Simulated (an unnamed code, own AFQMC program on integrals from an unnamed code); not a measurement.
# WHCl2 (quartet): AFQMC on the coupled-cluster ladder at distance W1–Cl2 = 2.252 Å, def2-SVP

Aim: compute WHCl2 (quartet) with auxiliary-field quantum Monte Carlo on the same integrals as coupled cluster, and set the energies side by side.

Method: def2-SVP, frozen cores; program: unnamed code, Gaussian basis, and an in-house AFQMC program on its integrals; all values are calculated.

Plan: CCSD(T) on UHF; PBE (unrestricted); CCSDT(Q) on UHF; r2SCAN (unrestricted); PBE0 (unrestricted); B3LYP (unrestricted); wB97M-V (unrestricted); B2PLYP (unrestricted); Phaseless AFQMC, CISD trial on UHF; Phaseless AFQMC, single-determinant trial on UHF.

3 further runs of the same task are left out: 2 for a known fault of the program, 1 that didn't finish.

## 1. The system

The geometry derives from a PBE0/def2-TZVP stationary point (not a proven minimum). One bond is set to the value named and the two fragments are kept rigid. No spin-orbit coupling is included. Elements past krypton take def2 core potentials.

4 atoms, charge 0, spin multiplicity 4.

Atoms are counted from 1 here; the program's logs count them from 0.

Bond lengths: W1–Cl2 2.252 Å, W1–Cl3 2.252 Å, W1–H4 1.716 Å. Angles: Cl2–W1–Cl3 128.7°, Cl2–W1–H4 115.6°, Cl3–W1–H4 115.6°.

Coordinates:

```
W     0.0000   -0.2634    0.0000
Cl    0.0000    0.7110   -2.0304
Cl    0.0000    0.7110    2.0304
H     0.0000   -1.9793    0.0000
```

## 2. CCSD(T) on UHF

File in.yaml:

```yaml
crystal:
  periodic: [false, false, false]
  atoms:
    - {symbol: W, position_ang: [0.000000, -0.263362, 0.000000]}
    - {symbol: Cl, position_ang: [0.000000, 0.710962, -2.030431]}
    - {symbol: Cl, position_ang: [0.000000, 0.710962, 2.030431]}
    - {symbol: H, position_ang: [0.000000, -1.979343, 0.000000]}
basis:
  gaussian: {orbitals: def2-SVP}
magnetization: {spin_polarized: true, initial_magnetization: 3}
correlation: {method: ccsd_t, electrons: outside_noble_gas, hamiltonian_folder: ham}
```

Command:

```sh
$ dft run in.yaml --threads 1 --pin off --events-out ev --progress --plain --max-ram 16896MiB --backend cuda --devices 0, --max-vram 18GiB
```

What it wrote, cut to the lines that bear on the results:

```text
Functional definition: HF
  name "HF"
  cite "Fock, Z. Phys. 61, 126 (1930) doi:10.1007/BF01340294"
  parent pbe
[...]
687 factors; integrals over basis functions are off by at most 1.4e-3 eV
[...]
mean field -26823.89526566 eV, -985.7599691237 hartree, gradient 1.3e-6 eV, S^2 3.788462; 9 other end points of the search recorded, 0 dependent functions left out
determinant -26823.89526566 eV, -985.7599691237 hartree, with singles and doubles -26835.18578631 eV, -986.1748881048 hartree
determinant -26823.04681122 eV, -985.7287889980 hartree, with singles and doubles -26834.37552502 eV, -986.1451115516 hartree
determinant -26822.40426935 eV, -985.7051760200 hartree, with singles and doubles -26833.58345961 eV, -986.1160036844 hartree
determinant -26822.05080214 eV, -985.6921863395 hartree, with singles and doubles -26833.13832492 eV, -986.0996452866 hartree
determinant -26821.67366247 eV, -985.6783267125 hartree, with singles and doubles -26832.98124993 eV, -986.0938728871 hartree
determinant -26821.07735032 eV, -985.6564126450 hartree, with singles and doubles -26832.25532459 eV, -986.0671956226 hartree
determinant -26820.74669528 eV, -985.6442612965 hartree, with singles and doubles -26831.79269799 eV, -986.0501944087 hartree
14 core orbitals not correlated: weight in the atoms' cores, before any rotation towards them, 0.996 or more for the frozen orbitals, at most 0.003 for the correlated occupied ones
reference -26823.89526566 eV, -985.7599691237 hartree; 12, 9 occupied and 47, 50 virtual orbitals, 687 factors
second order -10.36474633 eV of doubles, -0.00000000 eV of singles
cycle   1  -11.29208448 eV  change   -1.6e-3 eV  update   1.3e-3
[...]
cycle   7  -11.29329113 eV  change    8.6e-6 eV  update   8.7e-6
perturbative correction -0.33534245 eV, -0.0123236078 hartree
Total energy: -26835.52389924 eV, -986.1873135257 hartree
```

Run time: 2.8 s. Hardware: 1 × NVIDIA H100 80GB HBM3 with 1 thread of AMD EPYC 7R13 (Zen 3), shared host; peak host memory 1.6 GiB.

From the report: ⟨S²⟩ of the determinant 3.788 (pure quartet: 3.75); correlation -11.6286 eV; T1 0.023; largest double amplitude 0.03.

This run also writes the integrals to the folder ham.

## 3. PBE (unrestricted)

in.yaml: that of step 2 with these lines changed.

```diff
@@ -10,2 +10,3 @@
 magnetization: {spin_polarized: true, initial_magnetization: 3}
-correlation: {method: ccsd_t, electrons: outside_noble_gas, hamiltonian_folder: ham}
+hamiltonian: {xc: {name: PBE}}
+output: {orbitals: {seedname: orbitals}}
```

Command:

```sh
$ dft run in.yaml --threads 1 --pin off --events-out ev --progress --plain --max-ram 5632MiB --backend cpu
```

What it wrote:

```text
Functional definition: PBE
  name "PBE"
  cite "Perdew, Burke & Ernzerhof, Phys. Rev. Lett. 77, 3865 (1996) doi:10.1103/PhysRevLett.77.3865"
  parent pbe
  parameter kappa = 0.804
  parameter beta = 0.06672455060314922
  exchange = pbe_x(kappa = kappa, mu = beta*pi^2/3)
  correlation = pbe_c(beta = beta)
755 factors; their error is unknown
mean field evaluation 1: about -26869.8955 eV, gradient 1.2e1 eV
mean field evaluation 2: about -26868.7027 eV, gradient 1.9e1 eV
mean field evaluation 4: about -26870.9367 eV, gradient 1.4e0 eV
mean field evaluation 8: about -26870.9461 eV, gradient 3.9e-2 eV
mean field evaluation 16: about -26870.8955 eV, gradient 7.9e-5 eV
mean field evaluation 32: about -26869.3426 eV, gradient 1.8e-3 eV
mean field -26870.89553423 eV, -987.4871971356 hartree, gradient 1.1e-5 eV, S^2 3.764407; 6 other end points of the search recorded, 0 dependent functions left out
reference -26870.89558526 eV, -987.4871990111 hartree; 26, 23 occupied and 47, 50 virtual orbitals, 755 factors
Total energy: -26870.89558526 eV, -987.4871990111 hartree
```

Run time: 9.5 s. Hardware: 1 thread of AMD EPYC 7R13 (Zen 3), shared host; peak memory 1.6 GiB.

From the report: ⟨S²⟩ of the determinant 3.764 (pure quartet: 3.75).

## 4. CCSDT(Q) on UHF

in.yaml: that of step 3 with these lines changed.

```diff
@@ -10,3 +10,2 @@
 magnetization: {spin_polarized: true, initial_magnetization: 3}
-hamiltonian: {xc: {name: PBE}}
-output: {orbitals: {seedname: orbitals}}
+correlation: {method: ccsdt_q, electrons: outside_noble_gas}
```

Command:

```sh
$ dft run in.yaml --threads 1 --pin off --events-out ev --progress --plain --max-ram 16896MiB --backend cuda --devices 0, --max-vram 18GiB
```

What it wrote, cut to the lines that bear on the results:

```text
Functional definition: HF
  name "HF"
  cite "Fock, Z. Phys. 61, 126 (1930) doi:10.1007/BF01340294"
  parent pbe
[...]
1281 factors; integrals over basis functions are off by at most 1.8e-7 eV
[...]
mean field -26823.89540863 eV, -985.7599743779 hartree, gradient 1.3e-6 eV, S^2 3.788461; 11 other end points of the search recorded, 0 dependent functions left out
determinant -26823.89540863 eV, -985.7599743779 hartree, with singles and doubles -26835.18593369 eV, -986.1748935206 hartree
determinant -26823.04696126 eV, -985.7287945121 hartree, with singles and doubles -26834.37568049 eV, -986.1451172647 hartree
determinant -26822.40441379 eV, -985.7051813282 hartree, with singles and doubles -26833.58360759 eV, -986.1160091227 hartree
determinant -26822.05095210 eV, -985.6921918507 hartree, with singles and doubles -26833.13847997 eV, -986.0996509845 hartree
determinant -26821.67382139 eV, -985.6783325525 hartree, with singles and doubles -26832.98141056 eV, -986.0938787900 hartree
determinant -26821.07750313 eV, -985.6564182609 hartree, with singles and doubles -26832.25547870 eV, -986.0672012861 hartree
determinant -26820.74685484 eV, -985.6442671604 hartree, with singles and doubles -26831.79285999 eV, -986.0502003621 hartree
14 core orbitals not correlated: weight in the atoms' cores, before any rotation towards them, 0.996 or more for the frozen orbitals, at most 0.003 for the correlated occupied ones
reference -26823.89540863 eV, -985.7599743779 hartree; 12, 9 occupied and 47, 50 virtual orbitals, 1281 factors
second order -10.36476389 eV of doubles, -0.00000000 eV of singles
cycle   1  -10.87384168 eV  change   -5.1e-1 eV  update   1.2e-1
[...]
cycle  19  -11.66315599 eV  change    1.9e-6 eV  update   1.7e-6
perturbative correction -0.02453629 eV, -0.0009016921 hartree
Total energy: -26835.58310091 eV, -986.1894891470 hartree
```

Run time: 18 s. Hardware: 1 × NVIDIA H100 80GB HBM3 with 1 thread of AMD EPYC 7R13 (Zen 3), shared host; peak host memory 1.6 GiB.

From the report: ⟨S²⟩ of the determinant 3.788 (pure quartet: 3.75); correlation -11.6877 eV; T1 0.024; largest double amplitude 0.04.

## 5. r2SCAN (unrestricted)

in.yaml: that of step 4 with these lines changed.

```diff
@@ -10,2 +10,2 @@
 magnetization: {spin_polarized: true, initial_magnetization: 3}
-correlation: {method: ccsdt_q, electrons: outside_noble_gas}
+hamiltonian: {xc: {name: r2SCAN}}
```

Command:

```sh
$ dft run in.yaml --threads 1 --pin off --events-out ev --progress --plain --max-ram 5632MiB --backend cpu
```

What it wrote:

```text
Functional definition: r2SCAN
  name "r2SCAN"
  cite "Furness, Kaplan, Ning, Perdew & Sun, J. Phys. Chem. Lett. 11, 8208 (2020) doi:10.1021/acs.jpclett.0c02405"
  cite "Furness, Kaplan, Ning, Perdew & Sun, J. Phys. Chem. Lett. 11, 9248 (2020) doi:10.1021/acs.jpclett.0c03077"
  parent r2scan
  parameter k0 = 0.174
  parameter k1 = 0.065
  parameter a1 = 4.9479
  exchange = r2scan_x(k0 = k0, k1 = k1, a1 = a1)
  correlation = r2scan_c
755 factors; their error is unknown
mean field evaluation 1: about -26878.9973 eV, gradient 1.0e1 eV
mean field evaluation 2: about -26878.8308 eV, gradient 1.3e1 eV
mean field evaluation 4: about -26879.8237 eV, gradient 1.5e0 eV
mean field evaluation 8: about -26879.8355 eV, gradient 5.9e-2 eV
mean field evaluation 16: about -26879.7843 eV, gradient 9.2e-5 eV
mean field evaluation 32: about -26879.3936 eV, gradient 1.3e0 eV
mean field -26879.78432060 eV, -987.8138540098 hartree, gradient 2.1e-5 eV, S^2 3.772286; 5 other end points of the search recorded, 0 dependent functions left out
reference -26879.78434505 eV, -987.8138549082 hartree; 26, 23 occupied and 47, 50 virtual orbitals, 755 factors
Total energy: -26879.78434505 eV, -987.8138549082 hartree
```

It took 15 s on 1 thread of AMD EPYC 7R13 (Zen 3), shared host; peak memory 1.6 GiB.

From the report: ⟨S²⟩ of the determinant 3.772 (pure quartet: 3.75).

## 6. PBE0 (unrestricted)

in.yaml: that of step 5 with these lines changed.

```diff
@@ -10,2 +10,3 @@
 magnetization: {spin_polarized: true, initial_magnetization: 3}
-hamiltonian: {xc: {name: r2SCAN}}
+hamiltonian: {xc: {name: PBE0}}
+output: {orbitals: {seedname: orbitals}}
```

Same command.

What it wrote:

```text
Functional definition: PBE0
  name "PBE0"
  cite "Adamo & Barone, J. Chem. Phys. 110, 6158 (1999) doi:10.1063/1.478522"
  cite "Perdew, Burke & Ernzerhof, Phys. Rev. Lett. 77, 3865 (1996) doi:10.1103/PhysRevLett.77.3865"
  parent pbe
  parameter a = 0.25
  parameter kappa = 0.804
  parameter beta = 0.06672455060314922
  exchange = (1 - a)*pbe_x(kappa = kappa, mu = beta*pi^2/3) + a*exact_x
  correlation = pbe_c(beta = beta)
687 factors; integrals over basis functions are off by at most 1.4e-3 eV
mean field evaluation 1: about -26871.0664 eV, gradient 7.8e0 eV
mean field evaluation 2: about -26871.4613 eV, gradient 4.7e0 eV
mean field evaluation 4: about -26871.5866 eV, gradient 1.1e0 eV
mean field evaluation 8: about -26871.7012 eV, gradient 5.5e-2 eV
mean field evaluation 16: about -26871.7013 eV, gradient 5.3e-5 eV
mean field -26871.70125582 eV, -987.5168068580 hartree, gradient 6.0e-6 eV, S^2 3.767676; 2 other end points of the search recorded, 0 dependent functions left out
reference -26871.70129388 eV, -987.5168082567 hartree; 26, 23 occupied and 47, 50 virtual orbitals, 687 factors
Total energy: -26871.70129388 eV, -987.5168082567 hartree
```

It took 4.3 s on 1 thread of AMD EPYC 7R13 (Zen 3), shared host; peak memory 1.7 GiB.

From the report: ⟨S²⟩ of the determinant 3.768 (pure quartet: 3.75).

(Part 1 of 2 ends here.)
